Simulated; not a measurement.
# Sr2Ti2O5: the cost of one run

Method: DFT PBE, scalar-relativistic, plane waves, PAW.

### 1 Starting point

It takes space group Cmmm (No. 65, orthorhombic). Conventional cell: a = 7.815 Å, b = 7.951 Å, c = 3.940 Å, α = 90.00°, β = 90.00°, γ = 90.00°. Around Sr (site symmetry m2m) lie 10 O at 2.68 to 2.91 Å. Around Ti (site symmetry 2mm) lie 5 O at 1.95 to 1.99 Å. O (site symmetry 2/m) has 2 Ti at 1.99 Å and 4 Sr at 2.77 Å in its first shell of neighbours. O (site symmetry 2mm) has 2 Ti at 1.98 Å and 4 Sr at 2.68 to 2.91 Å in its first shell of neighbours. O (site symmetry mmm) has 2 Ti at 1.95 Å and 4 Sr at 2.78 Å in its first shell of neighbours.

Coordinates:

```xyz
36
Lattice="0.0000 0.0000 -7.8801 7.8155 0.0000 -3.9400 0.0000 -7.9507 -3.9400" Properties=species:S:1:pos:R:3 pbc="T T T"
Sr    0.0000   -5.9909   -7.8801
Sr    0.0000   -5.9909   -3.9400
Sr    3.9077   -2.0155   -7.8801
Sr    3.9077   -2.0155   -3.9400
Sr    0.0000   -1.9598   -7.8801
Sr    0.0000   -1.9598   -3.9400
Sr    3.9077   -5.9351  -11.8201
Sr    3.9077   -5.9351   -7.8801
Ti    1.9570   -3.9753   -9.8501
Ti    1.9570   -3.9753   -5.9101
Ti    5.8647    0.0000   -9.8501
Ti    5.8647    0.0000   -5.9101
Ti    1.9507    0.0000   -5.9101
Ti    1.9507    0.0000   -1.9700
Ti    5.8585   -3.9753   -9.8501
Ti    5.8585   -3.9753   -5.9101
O     1.9539   -5.9630   -9.8501
O     1.9539   -5.9630   -5.9101
O     5.8616   -1.9877   -9.8501
O     5.8616   -1.9877   -5.9101
O     1.9539   -1.9877   -1.9700
O     1.9539   -1.9877   -5.9101
O     5.8616   -5.9630   -5.9101
O     5.8616   -5.9630   -9.8501
O     1.7600   -3.9753   -7.8801
O     1.7600   -3.9753   -3.9400
O     5.6677    0.0000   -7.8801
O     5.6677    0.0000   -3.9400
O     2.1477    0.0000   -7.8801
O     2.1477    0.0000   -3.9400
O     6.0554   -3.9753  -11.8201
O     6.0554   -3.9753   -7.8801
O     0.0000    0.0000   -5.9101
O     0.0000    0.0000   -1.9700
O     3.9077   -3.9753   -9.8501
O     3.9077   -3.9753   -5.9101
```

The runs take a perfect supercell of 36 atoms; the defect goes to fractional position (0.750, 0.250, 0.750).

### 2 The perfect supercell

The input, input.yaml:

```yaml
crystal:
  lattice:
    - [0.0, 0.0, -7.880074]
    - [7.81546, 0.0, -3.940037]
    - [0.0, -7.950674, -3.940037]
  atoms:
    - { symbol: Sr, position: [0.623248, 0.0, 0.753504] }
    - { symbol: Sr, position: [0.123248, 0.0, 0.753504] }
    - { symbol: Sr, position: [0.623248, 0.5, 0.253504] }
    - { symbol: Sr, position: [0.123248, 0.5, 0.253504] }
    - { symbol: Sr, position: [0.876752, 0.0, 0.246496] }
    - { symbol: Sr, position: [0.376752, 0.0, 0.246496] }
    - { symbol: Sr, position: [0.876752, 0.5, 0.746496] }
    - { symbol: Sr, position: [0.376752, 0.5, 0.746496] }
    - { symbol: Ti, position: [0.8748, 0.250399, 0.5] }
    - { symbol: Ti, position: [0.3748, 0.250399, 0.5] }
    - { symbol: Ti, position: [0.8748, 0.750399, 0.0] }
    - { symbol: Ti, position: [0.3748, 0.750399, 0.0] }
    - { symbol: Ti, position: [0.6252, 0.249601, 0.0] }
    - { symbol: Ti, position: [0.1252, 0.249601, 0.0] }
    - { symbol: Ti, position: [0.6252, 0.749601, 0.5] }
    - { symbol: Ti, position: [0.1252, 0.749601, 0.5] }
    - { symbol: O, position: [0.75, 0.25, 0.75] }
    - { symbol: O, position: [0.25, 0.25, 0.75] }
    - { symbol: O, position: [0.75, 0.75, 0.25] }
    - { symbol: O, position: [0.25, 0.75, 0.25] }
    - { symbol: O, position: [0.0, 0.25, 0.25] }
    - { symbol: O, position: [0.5, 0.25, 0.25] }
    - { symbol: O, position: [0.0, 0.75, 0.75] }
    - { symbol: O, position: [0.5, 0.75, 0.75] }
    - { symbol: O, position: [0.637402, 0.225197, 0.5] }
    - { symbol: O, position: [0.137402, 0.225197, 0.5] }
    - { symbol: O, position: [0.637402, 0.725197, 0.0] }
    - { symbol: O, position: [0.137402, 0.725197, 0.0] }
    - { symbol: O, position: [0.862598, 0.274803, 0.0] }
    - { symbol: O, position: [0.362598, 0.274803, 0.0] }
    - { symbol: O, position: [0.862598, 0.774803, 0.5] }
    - { symbol: O, position: [0.362598, 0.774803, 0.5] }
    - { symbol: O, position: [0.75, 0.0, 0.0] }
    - { symbol: O, position: [0.25, 0.0, 0.0] }
    - { symbol: O, position: [0.75, 0.5, 0.5] }
    - { symbol: O, position: [0.25, 0.5, 0.5] }
basis:
  ecutwfc: 420
  fft_grid_basis: typed
kpoints:
  mp_grid: { grid: [2, 2, 2] }
hamiltonian:
  xc: pbe
  pseudopotentials: { kind: paw }
scf:
  occupations: { method: gaussian, width: 0.05 }
output:
  forces: true
  stress: false
  eigenvalues: true
  bader: false
  write_density: true
  volumetric_format: npy
```

Run with:

```console
> dft run input.yaml --threads 4 --pin off --max-ram 10240MiB --backend cpu --events-out ev --progress --plain --runs-dir out
```

Q: Estimate wall time and peak memory on 4 threads of Arm Neoverse N1, shared host.

About 15 s, with a peak of 2 GiB.
